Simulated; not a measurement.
# C₁₂H₁₃NSi: single points with varied inputs

How do the results and run time of C₁₂H₁₃NSi respond when the settings are drawn wide?

Program: an electronic-structure code, Gaussian basis. Level of theory: the settings change from run to run. These are calculated values, not measurements.

**1. The molecule**

The structure was relaxed beforehand with PBE0-D4 in a triple-zeta def2 set.

SMILES `[SiH3]N(c1ccccc1)c1ccccc1`, 27 atoms, charge 0, spin multiplicity 1.

Atoms are counted from 1 here; the program's logs count them from 0.

Bond lengths: Si1–N2 1.744 Å, Si1–H15 1.480 Å, Si1–H16 1.485 Å, Si1–H17 1.490 Å, N2–C3 1.401 Å, N2–C9 1.419 Å, C3–C4 1.396 Å, C3–C8 1.397 Å, C4–C5 1.385 Å, C4–H18 1.085 Å, C5–C6 1.386 Å, C5–H19 1.084 Å, C6–C7 1.388 Å, C6–H20 1.083 Å, C7–C8 1.383 Å, C7–H21 1.084 Å, C8–H22 1.083 Å, C9–C10 1.393 Å and more. Angles: N2–Si1–H15 106.6°, N2–Si1–H16 109.8°, N2–Si1–H17 112.5°, H15–Si1–H16 111.2°, H15–Si1–H17 109.0°, H16–Si1–H17 107.9°, Si1–N2–C3 121.3°, Si1–N2–C9 119.7°, C3–N2–C9 118.7°, N2–C3–C4 120.4°, N2–C3–C8 121.2°, C4–C3–C8 118.4°, C3–C4–C5 120.7°, C3–C4–H18 120.2°, C5–C4–H18 119.1°, C4–C5–C6 120.6°, C4–C5–H19 119.2°, C6–C5–H19 120.2° and more.

**2. PBE0-DH/aug-cc-pVDZ**

File in.yaml:

```yaml
crystal:
  periodic: [false, false, false]
  atoms:
    - {symbol: Si, position_ang: [-2.106406, -1.198863, 1.130479]}
    - {symbol: N, position_ang: [-0.743079, -0.457064, 0.335195]}
    - {symbol: C, position_ang: [-0.912184, 0.622813, -0.541826]}
    - {symbol: C, position_ang: [-2.106024, 1.347057, -0.547955]}
    - {symbol: C, position_ang: [-2.301419, 2.381878, -1.447494]}
    - {symbol: C, position_ang: [-1.309203, 2.729960, -2.349724]}
    - {symbol: C, position_ang: [-0.117103, 2.019387, -2.341903]}
    - {symbol: C, position_ang: [0.083816, 0.976391, -1.455951]}
    - {symbol: C, position_ang: [0.574565, -0.857983, 0.677402]}
    - {symbol: C, position_ang: [1.451603, 0.048492, 1.268324]}
    - {symbol: C, position_ang: [2.732070, -0.345031, 1.615290]}
    - {symbol: C, position_ang: [3.149917, -1.650014, 1.390141]}
    - {symbol: C, position_ang: [2.278338, -2.555308, 0.806174]}
    - {symbol: C, position_ang: [0.999693, -2.160039, 0.442274]}
    - {symbol: H, position_ang: [-1.598883, -2.425557, 1.784872]}
    - {symbol: H, position_ang: [-3.156635, -1.520017, 0.130959]}
    - {symbol: H, position_ang: [-2.712967, -0.313561, 2.164350]}
    - {symbol: H, position_ang: [-2.887457, 1.115913, 0.168697]}
    - {symbol: H, position_ang: [-3.237918, 2.927829, -1.429950]}
    - {symbol: H, position_ang: [-1.460697, 3.544162, -3.047824]}
    - {symbol: H, position_ang: [0.669888, 2.273625, -3.043241]}
    - {symbol: H, position_ang: [1.014980, 0.424282, -1.471751]}
    - {symbol: H, position_ang: [1.118079, 1.064181, 1.447496]}
    - {symbol: H, position_ang: [3.405423, 0.369285, 2.075336]}
    - {symbol: H, position_ang: [4.150975, -1.957761, 1.668294]}
    - {symbol: H, position_ang: [2.596466, -3.574752, 0.620057]}
    - {symbol: H, position_ang: [0.322463, -2.859602, -0.034121]}
basis:
  gaussian: {orbitals: aug-cc-pVDZ}
hamiltonian: {xc: {name: PBE0-DH}}
output: {forces: true}
```

Started as:

```console
dft run in.yaml --threads 11 --pin off --events-out ev --progress --plain --max-ram 120832MiB --backend cuda --devices 0, --max-vram 75GiB
```

Log, shortened:

```text
Functional definition: PBE0-DH
  name "PBE0-DH"
  cite "Brémond & Adamo, J. Chem. Phys. 135, 024106 (2011) doi:10.1063/1.3604569"
  cite "Perdew, Burke & Ernzerhof, Phys. Rev. Lett. 77, 3865 (1996) doi:10.1103/PhysRevLett.77.3865"
[...]
4462 factors; integrals over basis functions are off by at most 4.2e-4 eV
[...]
mean field -21995.63060030 eV, -808.3245153873 hartree, gradient 4.6e-6 eV, S^2 0.000000; 0 other end points of the search recorded, 0 dependent functions left out
18 core orbitals not correlated: weight in the atoms' cores, before any rotation towards them, 1.000 or more for the frozen orbitals, at most 0.000 for the correlated occupied ones
reference -21995.63067875 eV, -808.3245182700 hartree; 35, 35 occupied and 390, 390 virtual orbitals, 4462 factors
second order -64.79180566 eV of doubles, -0.00000000 eV of singles
[...]
Total energy: -22003.72965445 eV, -808.6221501375 hartree
Atom 0 at    -2.106406    -1.198863     1.130479 Å, force    -0.445629    -0.230520     0.257333 eV/Å
Atom 1 at    -0.743079    -0.457064     0.335195 Å, force     0.433660     0.189180    -0.256567 eV/Å
Atom 2 at    -0.912184     0.622813    -0.541826 Å, force     0.020101    -0.083116     0.080391 eV/Å
Atom 3 at    -2.106024     1.347057    -0.547955 Å, force    -0.072107    -0.083971     0.129087 eV/Å
Atom 4 at    -2.301419     2.381878    -1.447494 Å, force    -0.116136     0.080387    -0.007744 eV/Å
[...]
Atom 11 at     3.149917    -1.650014     1.390141 Å, force     0.138602    -0.035915     0.038052 eV/Å
Atom 12 at     2.278338    -2.555308     0.806174 Å, force     0.042851    -0.138436    -0.012921 eV/Å
Atom 13 at     0.999693    -2.160039     0.442274 Å, force    -0.105634    -0.063837    -0.080791 eV/Å
Atom 14 at    -1.598883    -2.425557     1.784872 Å, force     0.048463    -0.095446     0.048764 eV/Å
Atom 15 at    -3.156635    -1.520017     0.130959 Å, force    -0.073972    -0.021452    -0.082335 eV/Å
Atom 16 at    -2.712967    -0.313561     2.164350 Å, force    -0.039995     0.075399     0.083229 eV/Å
Atom 17 at    -2.887457     1.115913     0.168697 Å, force    -0.097678    -0.016703     0.068145 eV/Å
Atom 18 at    -3.237918     2.927829    -1.429950 Å, force    -0.114588     0.069634    -0.000907 eV/Å
Atom 19 at    -1.460697     3.544162    -3.047824 Å, force    -0.019595     0.102859    -0.088359 eV/Å
Atom 20 at     0.669888     2.273625    -3.043241 Å, force     0.094287     0.032943    -0.087541 eV/Å
Atom 21 at     1.014980     0.424282    -1.471751 Å, force     0.120278    -0.066755    -0.007804 eV/Å
Atom 22 at     1.118079     1.064181     1.447496 Å, force    -0.036150     0.123092     0.024112 eV/Å
Atom 23 at     3.405423     0.369285     2.075336 Å, force     0.085778     0.085226     0.057572 eV/Å
Atom 24 at     4.150975    -1.957761     1.668294 Å, force     0.125799    -0.038713     0.034936 eV/Å
Atom 25 at     2.596466    -3.574752     0.620057 Å, force     0.042160    -0.124460    -0.022720 eV/Å
Atom 26 at     0.322463    -2.859602    -0.034121 Å, force    -0.076076    -0.090596    -0.052320 eV/Å
Dipole moment:     0.129337    -0.072343     0.067731 e Å
```

Wall time 7.5 s (1 × H100 with 11 threads of AMD EPYC 7R13, shared host); peak host memory 5.2 GiB.

Largest force 0.564 eV/Å, dipole 0.78 D.

**3. r2SCAN50/cc-pVTZ**

Options: atoms shaken by 0.08 Å.

File in.yaml:

```yaml
crystal:
  periodic: [false, false, false]
  atoms:
    - {symbol: Si, position_ang: [-2.193197, -1.108249, 1.177388]}
    - {symbol: N, position_ang: [-0.895657, -0.422615, 0.369866]}
    - {symbol: C, position_ang: [-0.892937, 0.653620, -0.590841]}
    - {symbol: C, position_ang: [-2.196289, 1.356138, -0.640149]}
    - {symbol: C, position_ang: [-2.303587, 2.417674, -1.519150]}
    - {symbol: C, position_ang: [-1.352739, 2.750278, -2.471132]}
    - {symbol: C, position_ang: [-0.109911, 2.025755, -2.542649]}
    - {symbol: C, position_ang: [0.058789, 0.858357, -1.489572]}
    - {symbol: C, position_ang: [0.298611, -0.913260, 0.617257]}
    - {symbol: C, position_ang: [1.333234, -0.091115, 1.279103]}
    - {symbol: C, position_ang: [2.796615, -0.388112, 1.538236]}
    - {symbol: C, position_ang: [3.064625, -1.679846, 1.475175]}
    - {symbol: C, position_ang: [2.251813, -2.457059, 0.682829]}
    - {symbol: C, position_ang: [1.154175, -2.138037, 0.544420]}
    - {symbol: H, position_ang: [-1.590791, -2.408096, 1.719062]}
    - {symbol: H, position_ang: [-3.080964, -1.429100, 0.040743]}
    - {symbol: H, position_ang: [-2.750857, -0.341245, 2.192893]}
    - {symbol: H, position_ang: [-2.814259, 1.145260, 0.292565]}
    - {symbol: H, position_ang: [-3.207793, 3.073624, -1.497035]}
    - {symbol: H, position_ang: [-1.504363, 3.537736, -3.114464]}
    - {symbol: H, position_ang: [0.654362, 2.179602, -3.082003]}
    - {symbol: H, position_ang: [0.978118, 0.540705, -1.586015]}
    - {symbol: H, position_ang: [1.151116, 0.951143, 1.335934]}
    - {symbol: H, position_ang: [3.266255, 0.349872, 2.109672]}
    - {symbol: H, position_ang: [4.170695, -1.849073, 1.606229]}
    - {symbol: H, position_ang: [2.591330, -3.573304, 0.823864]}
    - {symbol: H, position_ang: [0.200699, -2.854151, 0.008314]}
basis:
  gaussian: {orbitals: cc-pVTZ}
hamiltonian: {xc: {name: r2SCAN50}}
output: {forces: true}
```

Same command.

Log, shortened:

```text
Functional definition: r2SCAN50
  name "r2SCAN50"
  cite "Bursch, Neugebauer, Ehlert & Grimme, J. Chem. Phys. 156, 134105 (2022) doi:10.1063/5.0086040"
  cite "Furness, Kaplan, Ning, Perdew & Sun, J. Phys. Chem. Lett. 11, 8208 (2020) doi:10.1021/acs.jpclett.0c02405"
  cite "Furness, Kaplan, Ning, Perdew & Sun, J. Phys. Chem. Lett. 11, 9248 (2020) doi:10.1021/acs.jpclett.0c03077"
  parent r2scan
[...]
3607 factors; their error is unknown
[...]
mean field -22008.16432495 eV, -808.7851212723 hartree, gradient 5.1e-5 eV, S^2 0.000000; 0 other end points of the search recorded, 0 dependent functions left out
[...]
reference -22008.16433596 eV, -808.7851216769 hartree; 53, 53 occupied and 553, 553 virtual orbitals, 3607 factors
Total energy: -22008.16433596 eV, -808.7851216769 hartree
Atom 0 at    -2.193197    -1.108249     1.177388 Å, force    -0.167761    -3.141006    -1.242135 eV/Å
[...]
Atom 17 at    -2.814259     1.145260     0.292565 Å, force     0.374493     0.763839    -2.092428 eV/Å
Atom 18 at    -3.207793     3.073624    -1.497035 Å, force     0.955484    -0.950351     0.100735 eV/Å
Atom 19 at    -1.504363     3.537736    -3.114464 Å, force    -0.412876     1.519668    -1.141586 eV/Å
Atom 20 at     0.654362     2.179602    -3.082003 Å, force     5.085522     1.395056    -4.207110 eV/Å
Atom 21 at     0.978118     0.540705    -1.586015 Å, force     4.103537    -2.503273     0.334741 eV/Å
Atom 22 at     1.151116     0.951143     1.335934 Å, force    -0.539875     0.903457     0.513288 eV/Å
Atom 23 at     3.266255     0.349872     2.109672 Å, force     1.075125     0.738519     0.218992 eV/Å
Atom 24 at     4.170695    -1.849073     1.606229 Å, force    -1.582713    -0.913141     0.306100 eV/Å
Atom 25 at     2.591330    -3.573304     0.823864 Å, force    -0.987203     2.153563    -1.501597 eV/Å
Atom 26 at     0.200699    -2.854151     0.008314 Å, force     3.501763     0.606520     1.384264 eV/Å
Dipole moment:    -0.035089     0.295543     0.045497 e Å
```

It took 3.2 s on 1 × H100 with 11 threads of AMD EPYC 7R13, shared host.

Largest force 27.721 eV/Å, dipole 1.45 D.

**4. B2PLYP/aug-cc-pVDZ**

Set apart from the defaults: relativity set to none, high accuracy.

File in.yaml:

```yaml
crystal:
  periodic: [false, false, false]
  atoms:
    - {symbol: Si, position_ang: [-2.106406, -1.198863, 1.130479]}
    - {symbol: N, position_ang: [-0.743079, -0.457064, 0.335195]}
    - {symbol: C, position_ang: [-0.912184, 0.622813, -0.541826]}
    - {symbol: C, position_ang: [-2.106024, 1.347057, -0.547955]}
    - {symbol: C, position_ang: [-2.301419, 2.381878, -1.447494]}
    - {symbol: C, position_ang: [-1.309203, 2.729960, -2.349724]}
    - {symbol: C, position_ang: [-0.117103, 2.019387, -2.341903]}
    - {symbol: C, position_ang: [0.083816, 0.976391, -1.455951]}
    - {symbol: C, position_ang: [0.574565, -0.857983, 0.677402]}
    - {symbol: C, position_ang: [1.451603, 0.048492, 1.268324]}
    - {symbol: C, position_ang: [2.732070, -0.345031, 1.615290]}
    - {symbol: C, position_ang: [3.149917, -1.650014, 1.390141]}
    - {symbol: C, position_ang: [2.278338, -2.555308, 0.806174]}
    - {symbol: C, position_ang: [0.999693, -2.160039, 0.442274]}
    - {symbol: H, position_ang: [-1.598883, -2.425557, 1.784872]}
    - {symbol: H, position_ang: [-3.156635, -1.520017, 0.130959]}
    - {symbol: H, position_ang: [-2.712967, -0.313561, 2.164350]}
    - {symbol: H, position_ang: [-2.887457, 1.115913, 0.168697]}
    - {symbol: H, position_ang: [-3.237918, 2.927829, -1.429950]}
    - {symbol: H, position_ang: [-1.460697, 3.544162, -3.047824]}
    - {symbol: H, position_ang: [0.669888, 2.273625, -3.043241]}
    - {symbol: H, position_ang: [1.014980, 0.424282, -1.471751]}
    - {symbol: H, position_ang: [1.118079, 1.064181, 1.447496]}
    - {symbol: H, position_ang: [3.405423, 0.369285, 2.075336]}
    - {symbol: H, position_ang: [4.150975, -1.957761, 1.668294]}
    - {symbol: H, position_ang: [2.596466, -3.574752, 0.620057]}
    - {symbol: H, position_ang: [0.322463, -2.859602, -0.034121]}
basis:
  gaussian: {orbitals: aug-cc-pVDZ}
hamiltonian: {xc: {name: B2PLYP}, pseudopotentials: {relativity: none}}
accuracy: high
output: {forces: true}
```

Launched as before.

Log, shortened:

```text
Functional definition: B2PLYP
  name "B2PLYP"
  cite "Grimme, J. Chem. Phys. 124, 034108 (2006) doi:10.1063/1.2148954"
  cite "Becke, Phys. Rev. A 38, 3098 (1988) doi:10.1103/PhysRevA.38.3098"
  cite "Lee, Yang & Parr, Phys. Rev. B 37, 785 (1988) doi:10.1103/PhysRevB.37.785"
[...]
8404 factors; integrals over basis functions are off by at most 8.4e-9 eV
[...]
mean field -21989.50667528 eV, -808.0994652937 hartree, gradient 4.6e-8 eV, S^2 0.000000; 0 other end points of the search recorded, 0 dependent functions left out
18 core orbitals not correlated: weight in the atoms' cores, before any rotation towards them, 1.000 or more for the frozen orbitals, at most 0.000 for the correlated occupied ones
reference -21989.50672435 eV, -808.0994670970 hartree; 35, 35 occupied and 390, 390 virtual orbitals, 8404 factors
second order -63.90890140 eV of doubles, -0.00000000 eV of singles
[...]
Atom 17 at    -2.887457     1.115913     0.168697 Å, force    -0.157237    -0.011248     0.105368 eV/Å
Atom 18 at    -3.237918     2.927829    -1.429950 Å, force    -0.205556     0.124192    -0.000291 eV/Å
Atom 19 at    -1.460697     3.544162    -3.047824 Å, force    -0.033806     0.182768    -0.156830 eV/Å
Atom 20 at     0.669888     2.273625    -3.043241 Å, force     0.170324     0.058947    -0.157626 eV/Å
Atom 21 at     1.014980     0.424282    -1.471751 Å, force     0.196143    -0.100054    -0.026232 eV/Å
Atom 22 at     1.118079     1.064181     1.447496 Å, force    -0.058052     0.214824     0.046741 eV/Å
Atom 23 at     3.405423     0.369285     2.075336 Å, force     0.152569     0.153496     0.103612 eV/Å
Atom 24 at     4.150975    -1.957761     1.668294 Å, force     0.223070    -0.068122     0.062245 eV/Å
Atom 25 at     2.596466    -3.574752     0.620057 Å, force     0.074220    -0.223645    -0.040530 eV/Å
Atom 26 at     0.322463    -2.859602    -0.034121 Å, force    -0.129002    -0.157758    -0.094892 eV/Å
Dipole moment:     0.130133    -0.075499     0.069019 e Å
```

Wall time 16 s (1 × H100 with 11 threads of AMD EPYC 7R13, shared host); peak host memory 9.7 GiB.

Largest force 0.885 eV/Å, dipole 0.80 D.

**5. HSE06/cc-pVTZ-DK**

Changes to in.yaml since step 4:

```diff
@@ -31,5 +31,4 @@
 basis:
-  gaussian: {orbitals: aug-cc-pVDZ}
-hamiltonian: {xc: {name: B2PLYP}, pseudopotentials: {relativity: none}}
-accuracy: high
+  gaussian: {orbitals: cc-pVTZ-DK}
+hamiltonian: {xc: {name: HSE06}}
 output: {forces: true}
```

Launched as before.

Log, shortened:

```text
Functional definition: HSE06
  name "HSE06"
  cite "Heyd, Scuseria & Ernzerhof, J. Chem. Phys. 118, 8207 (2003) doi:10.1063/1.1564060"
  cite "Krukau, Vydrov, Izmaylov & Scuseria, J. Chem. Phys. 125, 224106 (2006) doi:10.1063/1.2404663"
  cite "Heyd & Scuseria, J. Chem. Phys. 120, 7274 (2004) doi:10.1063/1.1668634"
  cite "Ernzerhof & Perdew, J. Chem. Phys. 109, 3313 (1998) doi:10.1063/1.476928"
  cite "Perdew, Burke & Ernzerhof, Phys. Rev. Lett. 77, 3865 (1996) doi:10.1103/PhysRevLett.77.3865"
  parent pbe
[...]
  # The whole range is PBE's own exchange, as in plane waves. The composition of these papers is wPBEh.
[...]
3331 factors; their error is unknown
204 factors; integrals over basis functions are off by at most 2.7e-7 eV
[...]
Atom 17 at    -2.887457     1.115913     0.168697 Å, force     0.011212     0.006188    -0.017510 eV/Å
Atom 18 at    -3.237918     2.927829    -1.429950 Å, force     0.014728    -0.007897    -0.001181 eV/Å
Atom 19 at    -1.460697     3.544162    -3.047824 Å, force     0.002223    -0.013627     0.011430 eV/Å
Atom 20 at     0.669888     2.273625    -3.043241 Å, force    -0.012814    -0.003366     0.010155 eV/Å
Atom 21 at     1.014980     0.424282    -1.471751 Å, force    -0.020589     0.015582    -0.008872 eV/Å
Atom 22 at     1.118079     1.064181     1.447496 Å, force     0.012939    -0.020743     0.003024 eV/Å
Atom 23 at     3.405423     0.369285     2.075336 Å, force    -0.009716    -0.012743    -0.007057 eV/Å
Atom 24 at     4.150975    -1.957761     1.668294 Å, force    -0.016736     0.005040    -0.004628 eV/Å
Atom 25 at     2.596466    -3.574752     0.620057 Å, force    -0.003921     0.017209     0.003545 eV/Å
Atom 26 at     0.322463    -2.859602    -0.034121 Å, force     0.015867     0.008785     0.009391 eV/Å
Dipole moment:     0.137410    -0.063670     0.060075 e Å
```

It took 3.8 s on 1 × H100 with 11 threads of AMD EPYC 7R13, shared host.

Largest force 0.161 eV/Å, dipole 0.78 D.

**6. HF/aug-cc-pVDZ**

This run has multiplicity 3, a grid of angular degree 11, the search for lower states set to off.

Changes to in.yaml since step 5:

```diff
@@ -31,4 +31,5 @@
 basis:
-  gaussian: {orbitals: cc-pVTZ-DK}
-hamiltonian: {xc: {name: HSE06}}
-output: {forces: true}
+  gaussian: {orbitals: aug-cc-pVDZ, final_grid: {core_spheres: 5, valence_spheres: 4, degree: 11}}
+magnetization: {spin_polarized: true, initial_magnetization: 2}
+hamiltonian: {xc: {name: HF}}
+scf: {lower_state_search: off}
```

Launched as before.

Log:

```text
Functional definition: HF
  name "HF"
  cite "Fock, Z. Phys. 61, 126 (1930) doi:10.1007/BF01340294"
  parent pbe
  exchange = exact_x
  correlation = 0
these checks for a lower state are left out or cut short: stability, starts, cluster_reference, orbital_swaps, neighbouring_geometries, increment
4995 factors; their error is unknown
mean field evaluation 1: about -21899.6790 eV, gradient 4.2e1 eV
mean field evaluation 2: about -21908.9456 eV, gradient 2.0e1 eV
mean field evaluation 4: about -21911.4912 eV, gradient 3.0e0 eV
mean field evaluation 8: about -21912.1423 eV, gradient 1.1e0 eV
mean field evaluation 16: about -21912.2515 eV, gradient 2.5e-1 eV
mean field -21913.74163182 eV, -805.3151513020 hartree, gradient 2.5e-6 eV, S^2 2.685714; 0 other end points of the search recorded, 0 dependent functions left out
reference -21913.74163182 eV, -805.3151513020 hartree; 54, 52 occupied and 389, 391 virtual orbitals, 4995 factors
Total energy: -21913.74163182 eV, -805.3151513020 hartree
Checks for a lower state left out: stability, starts, cluster_reference, orbital_swaps, neighbouring_geometries, increment
```

Wall time 4.9 s (1 × H100 with 11 threads of AMD EPYC 7R13, shared host).

⟨S²⟩ 2.686. The spin excess of 0.69 shows a contaminated determinant.

**7. wB97/def2-TZVPD**

Changes to in.yaml since step 6:

```diff
@@ -31,5 +31,4 @@
 basis:
-  gaussian: {orbitals: aug-cc-pVDZ, final_grid: {core_spheres: 5, valence_spheres: 4, degree: 11}}
-magnetization: {spin_polarized: true, initial_magnetization: 2}
-hamiltonian: {xc: {name: HF}}
-scf: {lower_state_search: off}
+  gaussian: {orbitals: def2-TZVPD}
+hamiltonian: {xc: {name: wB97}}
+output: {forces: true}
```

Same command.

Log, shortened:

```text
Functional definition: wB97
  name "wB97"
  cite "Chai & Head-Gordon, J. Chem. Phys. 128, 084106 (2008) doi:10.1063/1.2834918"
  cite "Becke, J. Chem. Phys. 107, 8554 (1997) doi:10.1063/1.475007"
[...]
  # The coefficients of nought are those of the uniform gas.
[...]
      + integral(e_c_pw_opposite_spin*poly(b97_u_opposite, 1, cos1, cos2, cos3, cos4))
3205 factors; their error is unknown
1410 factors; integrals over basis functions are off by at most 1.3e-5 eV
[...]
mean field -22025.76576458 eV, -809.4319622480 hartree, gradient 2.9e-5 eV, S^2 0.000000; 0 other end points of the search recorded, 0 dependent functions left out
[...]
reference -22025.76574369 eV, -809.4319614803 hartree; 53, 53 occupied and 588, 588 virtual orbitals, 3205 factors
Total energy: -22025.76574369 eV, -809.4319614803 hartree
[...]
Atom 17 at    -2.887457     1.115913     0.168697 Å, force    -0.058515     0.008429     0.018451 eV/Å
Atom 18 at    -3.237918     2.927829    -1.429950 Å, force    -0.050524     0.031140    -0.003070 eV/Å
Atom 19 at    -1.460697     3.544162    -3.047824 Å, force    -0.008207     0.042396    -0.038240 eV/Å
Atom 20 at     0.669888     2.273625    -3.043241 Å, force     0.040091     0.018370    -0.038847 eV/Å
Atom 21 at     1.014980     0.424282    -1.471751 Å, force     0.065646    -0.026478    -0.017187 eV/Å
Atom 22 at     1.118079     1.064181     1.447496 Å, force    -0.022631     0.073791     0.012961 eV/Å
Atom 23 at     3.405423     0.369285     2.075336 Å, force     0.039069     0.035930     0.021259 eV/Å
Atom 24 at     4.150975    -1.957761     1.668294 Å, force     0.053166    -0.016594     0.015298 eV/Å
Atom 25 at     2.596466    -3.574752     0.620057 Å, force     0.019568    -0.053682    -0.006681 eV/Å
Atom 26 at     0.322463    -2.859602    -0.034121 Å, force    -0.048300    -0.051431    -0.026124 eV/Å
Dipole moment:     0.131523    -0.057903     0.056434 e Å
```

It took 4.7 s on 1 × H100 with 11 threads of AMD EPYC 7R13, shared host.

Largest force 0.321 eV/Å, dipole 0.74 D.

(Continued in part 2 of 2.)
